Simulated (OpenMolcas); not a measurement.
**Nd³⁺ among point charges: CASSCF levels and susceptibility**

How does a field of 3 point charges split the states of Nd³⁺, and what χT follows?

The numbers are computed with OpenMolcas 26.06 (state-averaged CASSCF, spin-orbit coupling by RASSI with atomic mean-field integrals), except any that are marked as measured or tabulated.

### 1 The atom as given

```
Species                           : Nd³⁺ (neodymium, Z = 60, 57 electrons)
Basis                             : ANO-RCC-VDZP [7s6p4d2f1g], 68 functions
Scalar Hamiltonian                : DKH2, point nucleus
Inactive shells                   : 1s 2s 2p 3s 3p 3d 4s 4p 4d 5s 5p
Active space                      : 3 electrons in 7 orbitals (4f)
Some configurations of this space : 4f3
Orbitals                          : optimised for the highest spin of each parity, averaged over all roots
```

Outer shells as boxes (Hund's rule):

4f3
```
4f [↑ ][↑ ][↑ ][  ][  ][  ][  ]
```

The ion sits among 3 point charges of -1 e arranged as a planar triangle (D3h), 2.54 Å from the ion.

The work runs as a chain of OpenMolcas steps in one folder; each step below is one input file. Labels, J, g values, rates, χT and fits are worked out afterwards by a script from the matrices that RASSI stores.

### 2 One- and two-electron integrals

a.inp reads:

```
&GATEWAY
Coord
1

Nd 0.0 0.0 0.0
Basis=ANO-RCC-VDZP
Group=NoSym
NoMove
AngMom=0.0 0.0 0.0
AMFI
XField
3 Angstrom 0
2.540000 0.000000 0.000000 -1.000000
-1.270000 2.199705 0.000000 -1.000000
-1.270000 -2.199705 0.000000 -1.000000
&SEWARD
```

Run with:

```
$ OMP_NUM_THREADS=1 MOLCAS_MEM=2252 MOLCAS_PROJECT=a pymolcas a.inp > a.log
```

Log:

```text
Basis set label: ND.ANO-RCC...7S6P4D2F1G.

      Electronic valence basis set:
      ------------------
      Associated Effective Charge  60.000000 au
      Associated Actual Charge     60.000000 au
      Nuclear Model: Point charge

      Shell  nPrim  nBasis  Cartesian Spherical Contaminant
         s      25       7        X
         p      22       6        X
         d      15       4                 X
         f      11       2                 X
         g       4       1                 X
                  Relativistic Douglas-Kroll-Hess integrals:
                    - DKH order of Hamiltonian: 2
                    - DKH order of Properties : 0
                  Atomic mean-field integrals
```

### 3 CASSCF: quartets, 35 roots

a.inp reads:

```
&RASSCF
FileOrb=start.orb
Symmetry=1
Spin=4
nActEl=3 0 0
Inactive=27
Ras2=7
CIRoot=35 35 1
SDav=35
CIMx=300
Iter=120 100
PrWF=0.3
OrbListing=Nothing
MaxOrb=0
>>> COPY $Project.JobIph JOB001
```

start.orb holds the contracted functions of the basis, ordered by shell, or the orbitals of the step before.

Log, cut to the lines that bear on the results:

```text
[...]
      Number of active orbitals                  7
[...]
      Spin quantum number                      1.5
[...]
      Active orbitals                            7
[...]
      Number of CSFs                            35
      Number of root(s) required                35
[...]
      Convergence after  9 iterations
[...]
      Natural orbitals and occupation numbers for root  1
      sym 1:   0.163237   0.675360   0.163237   0.791265   0.273027   0.675360   0.258514
      Natural orbitals and occupation numbers for root  2
      sym 1:   0.037021   0.772630   0.596627   0.602178   0.227370   0.403373   0.360802
      Natural orbitals and occupation numbers for root  3
      sym 1:   0.400773   0.565899   0.033329   0.789485   0.577203   0.422797   0.210515
::    RASSCF root number  1 Total energy:  -9616.61340733
::    RASSCF root number  2 Total energy:  -9616.61331699
::    RASSCF root number  3 Total energy:  -9616.61331699
[...]
::    RASSCF root number 27 Total energy:  -9616.50772755
::    RASSCF root number 28 Total energy:  -9616.50762987
::    RASSCF root number 29 Total energy:  -9616.50762987
::    RASSCF root number 30 Total energy:  -9616.50760732
```

### 4 Reference wave functions, doublets, 112 roots

a.inp reads:

```
&RASSCF
FileOrb=start.orb
Symmetry=1
Spin=2
nActEl=3 0 0
Inactive=27
Ras2=7
CIRoot=112 112 1
SDav=112
CIMx=300
Iter=120 100
PrWF=0.3
OrbListing=Nothing
MaxOrb=0
CIOnly
>>> COPY $Project.JobIph JOB002
```

Run with:

```
$ OMP_NUM_THREADS=1 MOLCAS_MEM=2252 MOLCAS_PROJECT=a pymolcas a.inp > a.log
```

Log, cut to the lines that bear on the results:

```text
[...]
      Number of active orbitals                  7
[...]
      Spin quantum number                      0.5
[...]
      Active orbitals                            7
[...]
      Number of CSFs                           112
      Number of root(s) required               112
[...]
      Natural orbitals and occupation numbers for root  1
      sym 1:   0.389800   0.416663   0.461602   0.441284   0.461603   0.386360   0.442689
      Natural orbitals and occupation numbers for root  2
      sym 1:   0.389800   0.416663   0.461603   0.441284   0.461602   0.386360   0.442689
      Natural orbitals and occupation numbers for root  3
      sym 1:   0.408235   0.455379   0.417525   0.425089   0.420867   0.455379   0.417525
::    RASSCF root number  1 Total energy:  -9616.54711888
::    RASSCF root number  2 Total energy:  -9616.54711888
::    RASSCF root number  3 Total energy:  -9616.54697214
[...]
::    RASSCF root number 27 Total energy:  -9616.51455947
::    RASSCF root number 28 Total energy:  -9616.51377699
::    RASSCF root number 29 Total energy:  -9616.51377699
::    RASSCF root number 30 Total energy:  -9616.51281422
```

CIOnly: the orbitals of an earlier block are kept, and only the CI is solved.

### 5 State interaction with spin-orbit coupling

a.inp reads:

```
&RASSI
NrOfJobIphs=2 35 89
1 2 3 4 5 6 7 8 9 10 11 12 13 14 15 16 17 18 19 20 21 22 23 24 25 26 27
28 29 30 31 32 33 34 35
1 2 3 4 5 6 7 8 9 10 11 12 13 14 15 16 17 18 19 20 21 22 23 24 25 26 27
28 29 30 31 32 33 34 35 36 37 38 39 40 41 42 43 44 45 46 47 48 49 50 51
52 53 54 55 56 57 58 59 60 61 62 63 64 65 66 67 68 69 70 71 72 73 74 75
76 77 78 79 80 81 82 83 84 85 86 87 88 89
IphNames
JOB001
JOB002
EJob
SpinOrbit
DIPRint=1.0
SOCoupling=1000.0
Subsets=2
Property=9
'ANGMOM' 1 'ANGMOM' 2 'ANGMOM' 3 'MLTPL  1' 1 'MLTPL  1' 2 'MLTPL  1' 3
'AMFI' 1 'AMFI' 2 'AMFI' 3
SOProperty=3
'ANGMOM' 1 'ANGMOM' 2 'ANGMOM' 3
```

Log, cut to the lines that bear on the results:

```text
SPIN-FREE ENERGIES:
  (Shifted by EMIN (a.u.) =      -9616.6134073331)
 SF State       Relative EMIN(au)   Rel lowest level(eV)    D:o, cm**(-1)      L_eff
     1             0.0000000000        0.0000000000              0.0000         6.0
     2             0.0000903397        0.0024582674             19.8273         6.0
     3             0.0000903397        0.0024582674             19.8273         6.0
     4             0.0003346669        0.0091067512             73.4509         6.0
     5             0.0003346669        0.0091067512             73.4509         6.0
     6             0.0006187502        0.0168370510            135.8000         6.0
     7             0.0007339086        0.0199706714            161.0743         6.0
     8             0.0010385179        0.0282595114            227.9283         6.0
     9             0.0010385179        0.0282595114            227.9283         6.0
    10             0.0013920622        0.0378799423            305.5223         6.0
[...]
Eigenvalues of complex Hamiltonian:
   -----------------------------------
  (Shifted by EMIN (a.u.) =      -9616.6134073331)
 SO State       Relative EMIN(au)   Rel lowest level(eV)    D:o, cm**(-1)     J-value
     1            -0.0168948779        0.0000000000              0.0000         4.5
     2            -0.0168948779        0.0000000000              0.0000         4.5
     3            -0.0166640759        0.0062804425             50.6552         4.3
     4            -0.0166640759        0.0062804425             50.6552         4.3
     5            -0.0162846279        0.0166057486            133.9344         3.8
     6            -0.0162846279        0.0166057486            133.9344         3.8
     7            -0.0158465573        0.0285262576            230.0798         3.1
     8            -0.0158465573        0.0285262576            230.0798         3.1
     9            -0.0153411875        0.0422780710            340.9956         1.7
    10            -0.0153411875        0.0422780710            340.9956         1.7
    11            -0.0077612426        0.2485388800           2004.6013         5.5
[...]
```

These steps: 28 s of run time, 1 thread of Intel Xeon 6975P-C (Granite Rapids), shared host.

States without spin-orbit coupling:

```csv
state,degeneracy,E (cm-1),free-ion L (%)
4A1,1,0,I (100)
4E,2,20,I (100)
4E,2,73,I (100)
4A1,1,136,I (100)
4A2,1,161,I (100)
4E,2,228,I (100)
4E,2,306,I (100)
quartet,2,406,I (100)
4A1,1,14421,F (100)
4A2,1,14433,F (100)
2E,2,14549,H (100)
2A2,1,14581,H (100)
doublet,4,14584,H (100)
2E,2,14591,H (100)
doublet,2,14595,H (100)
4A1,1,14793,S (100)
4E,2,14799,F (100)
4E,2,14999,F (100)
4A2,1,15077,F (100)
2E,2,19066,G (100)
2A2,1,19285,G (100)
2A1,1,19287,G (100)
2E,2,19437,G (100)
2E,2,19524,G (100)
```

With spin-orbit coupling:

```tsv
E (cm-1)	Degeneracy	Label	2S+1	J	abs mJ (%)	g
0.0	2	E1/2	4	4.50	1/2 (100)	0.77 3.63 3.63
50.7	2	E3/2	4	4.50	3/2 (100)	0.00 0.00 2.28
133.9	2	E1/2	4	4.50	5/2 (99)	0.43 0.43 3.70
230.1	2	E1/2	4	4.50	7/2 (99)	0.44 0.44 5.14
341.0	2	E3/2	4	4.50	9/2 (100)	0.00 0.00 6.63
2005	2	E1/2	4	5.50	1/2 (100)	0.96 5.76 5.76
2035	2	E3/2	4	5.50	3/2 (100)	0.00 0.00 2.89
2090	2	E1/2	4	5.50	5/2 (100)	0.37 0.37 4.81
2163	2	E1/2	4	5.50	7/2 (100)	0.38 0.38 6.76
2248	2	E3/2	4	5.50	9/2 (100)	0.00 0.00 8.71
2340	2	E1/2	4	5.50	11/2 (100)	0.00 0.00 10.67
4153	2	E1/2	4	6.50	1/2 (100)	1.09 7.73 7.73
4177	2	E3/2	4	6.50	3/2 (100)	0.00 0.00 3.28
4222	2	E1/2	4	6.50	5/2 (100)	0.90 0.90 5.44
4283	2	E1/2	4	6.50	7/2 (100)	0.91 0.91 7.66
4354	2	E3/2	4	6.50	9/2 (100)	0.00 0.00 9.94
4430	2	E1/2	4	6.50	11/2 (100)	0.00 0.00 12.17
4513	2	E1/2	4	6.50	13/2 (100)	0.00 0.00 14.42
6405	2	E1/2	4	7.50	1/2 (100)	1.18 9.58 9.58
6428	2	E3/2	4	7.50	3/2 (100)	0.00 0.00 3.52
6471	2	E1/2	4	7.50	5/2 (98)	2.67 2.67 5.61
6530	2	E1/2	4	7.50	7/2 (98)	2.68 2.68 8.00
6592	2	E3/2	4	7.50	9/2 (100)	0.00 0.00 10.71
6658	2	E1/2	4	7.50	11/2 (100)	0.01 0.01 13.14
```

The table of states holds 24 of 76 computed; the rest, higher up, is left out. Labels of spin-orbit levels are those of the rotation subgroup (D3 for D3h). Principal g values are given for doublets only; a zero marks a field direction without first-order Zeeman splitting.

Powder χT (cm³ K/mol): 0.89 at 2 K, 0.95 at 5 K, 1.06 at 10 K, 1.25 at 20 K, 1.49 at 50 K, 1.59 at 100 K, 1.63 at 150 K, 1.66 at 200 K, 1.67 at 250 K, 1.69 at 300 K.

Stevens parameters of the J = 9/2 multiplet, 341 cm⁻¹ wide (cm⁻¹): B20 = 5.601e+00, B40 = -8.718e-03, B60 = 8.858e-05, B66 = -1.448e-03.

Orbitals of the lowest block (energies include the constant potential of the surroundings):

```csv
shell,space,energy (hartree),mean occupation,⟨r²⟩ (bohr²)
1s,inactive,-1607.8241,2.000,0.000726
2s,inactive,-264.7856,2.000,0.0119
2p,inactive,-236.9500,6.000,0.00957
3s,inactive,-59.6708,2.000,0.0804
3p,inactive,-50.6466,6.000,0.0804
3d,inactive,-37.9302,10.000,0.0684
4s,inactive,-13.0701,2.000,0.415
4p,inactive,-9.9951,6.000,0.467
4d,inactive,-5.4553,10.000,0.576
4f,RAS2,,3.000,1.10
5s,inactive,-2.2376,2.000,2.43
5p,inactive,-1.3646,6.000,3.12
```

### 6 Outcome

| quantity | value |
| --- | --- |
| method | CASSCF |
| spin-free ground state | 4A1, 1-fold in its orbital part |
| first state of the same spin within the active space | 4E at 19.8 cm⁻¹ |
| lowest level | 2-fold E1/2, g = 0.77, 3.63, 3.63 |
| next level | 50.7 cm⁻¹ |
| χT at 300 K | 1.69 cm³ K/mol |
| effective moment at 300 K | 3.67 μB |

In words: The spin-free ground state (4A1) comes to 100 % from free-ion I terms and keeps the highest spin of the shell. The doublets rest on orbitals optimised for another spin in at least one step, which raises them against the optimised states. Not all states of the active space went into the spin-orbit step. High states of lower spin are left out of the spin-orbit mixing, and CASSCF puts spin-flip levels too high. This is an electrostatic model: the charges have no orbitals.
